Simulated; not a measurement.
**Nb2O5: a relaxation**

Aim: relax the cell and atoms of Nb2O5.

Method: DFT PBEsol, scalar-relativistic, plane waves, PAW.

## 1. The starting structure

The structure is monoclinic, space group C2 (No. 5). The conventional cell has a = 6.182 Å, b = 5.253 Å, c = 5.845 Å, α = 90.00°, β = 118.62°, γ = 90.00°. Around Nb (site symmetry 1) lie 7 O at 1.90 to 2.43 Å. Around O (site symmetry 2) lie 4 Nb at 2.17 to 2.41 Å. O (site symmetry 1) has 2 Nb at 1.94 to 2.07 Å as nearest neighbours. Around O (site symmetry 1) lie 2 Nb at 1.90 to 2.04 Å.

Coordinates:

```cif
data_structure
_symmetry_space_group_name_H-M 'P 1'
_symmetry_Int_Tables_number 1
_cell_length_a 4.0562
_cell_length_b 4.0562
_cell_length_c 5.8451
_cell_angle_alpha 111.413
_cell_angle_beta 111.413
_cell_angle_gamma 80.705
_cell_volume 83.30
loop_
_atom_site_label
_atom_site_type_symbol
_atom_site_fract_x
_atom_site_fract_y
_atom_site_fract_z
_atom_site_occupancy
Nb1 Nb 0.77091 0.84970 0.70494 1
Nb2 Nb 0.15030 0.22909 0.29506 1
O1 O 0.71714 0.28286 0.50000 1
O2 O 0.20893 0.63732 0.64627 1
O3 O 0.11592 0.23789 0.96395 1
O4 O 0.76211 0.88408 0.03605 1
O5 O 0.36268 0.79107 0.35373 1
```

Source of the structure: the Materials Project (structure only).

(A quick probe on a coarse mesh, which set the mesh and smearing, is not shown.)

## 3. A loose first relaxation

input.yaml

```yaml
crystal:
  lattice:
    - [3.091102, -2.626306, 0.0]
    - [3.091102, 2.626306, 0.0]
    - [-2.800159, 0.0, 5.130743]
  atoms:
    - { symbol: Nb, position: [0.770908, 0.849698, 0.704941] }
    - { symbol: Nb, position: [0.150302, 0.229092, 0.295059] }
    - { symbol: O, position: [0.71714, 0.28286, 0.5] }
    - { symbol: O, position: [0.208934, 0.637316, 0.646266] }
    - { symbol: O, position: [0.11592, 0.237886, 0.963951] }
    - { symbol: O, position: [0.762114, 0.88408, 0.036049] }
    - { symbol: O, position: [0.362684, 0.791066, 0.353734] }
basis:
  ecutwfc: 420
kpoints:
  mp_grid: { grid: [6, 6, 4] }
hamiltonian:
  xc: pbesol
scf:
  occupations: { method: gaussian, width: 0.1 }
output:
  forces: true
  stress: true
  eigenvalues: true
relax:
  adjacent_minimum: "off"
  f_tol: 0.05
  max_steps: 80
  cell: { stress_tol: 0.5 }
```

On the command line:

```sh
dft run input.yaml --threads 2 --pin off --max-ram 5120MiB --backend cpu --events-out ev --progress --plain --runs-dir out
```

The session goes on with these runs: the relaxation.

Q: Predict the outcome of this session. Wanted: relaxed cell; volume; formation energy; gap on the mesh.

As calculated:

| quantity | value |
| --- | --- |
| relaxed cell (conventional) | a = 5.962 Å, b = 5.090 Å, c = 5.742 Å, α = 90.00°, β = 117.75°, γ = 90.00° |
| space group (0.01 Å) | C2 (No. 5) |
| volume | 11.01 Å³/atom |
| formation energy (elements from runs with the same settings, not shown) | -2.39 eV/atom |
| gap on the mesh | 1.89 eV |

In words: The relaxed volume is 7.4 % smaller than at the start.

These are semilocal Kohn-Sham gaps, which aren't the measured quantity. Such gaps usually fall short of the measured ones.

Wall times with 7 atoms in the input: PBEsol single point, 9.9 s; PBEsol cell relaxation (2 runs), 69 s to 2.2 min each. They ran on 2 threads of Intel Xeon Platinum 8259CL (Skylake/Cascade Lake). The times give a sense of scale, and aren't a controlled comparison. The hosts were shared, so the times are rough. The program was a development build.
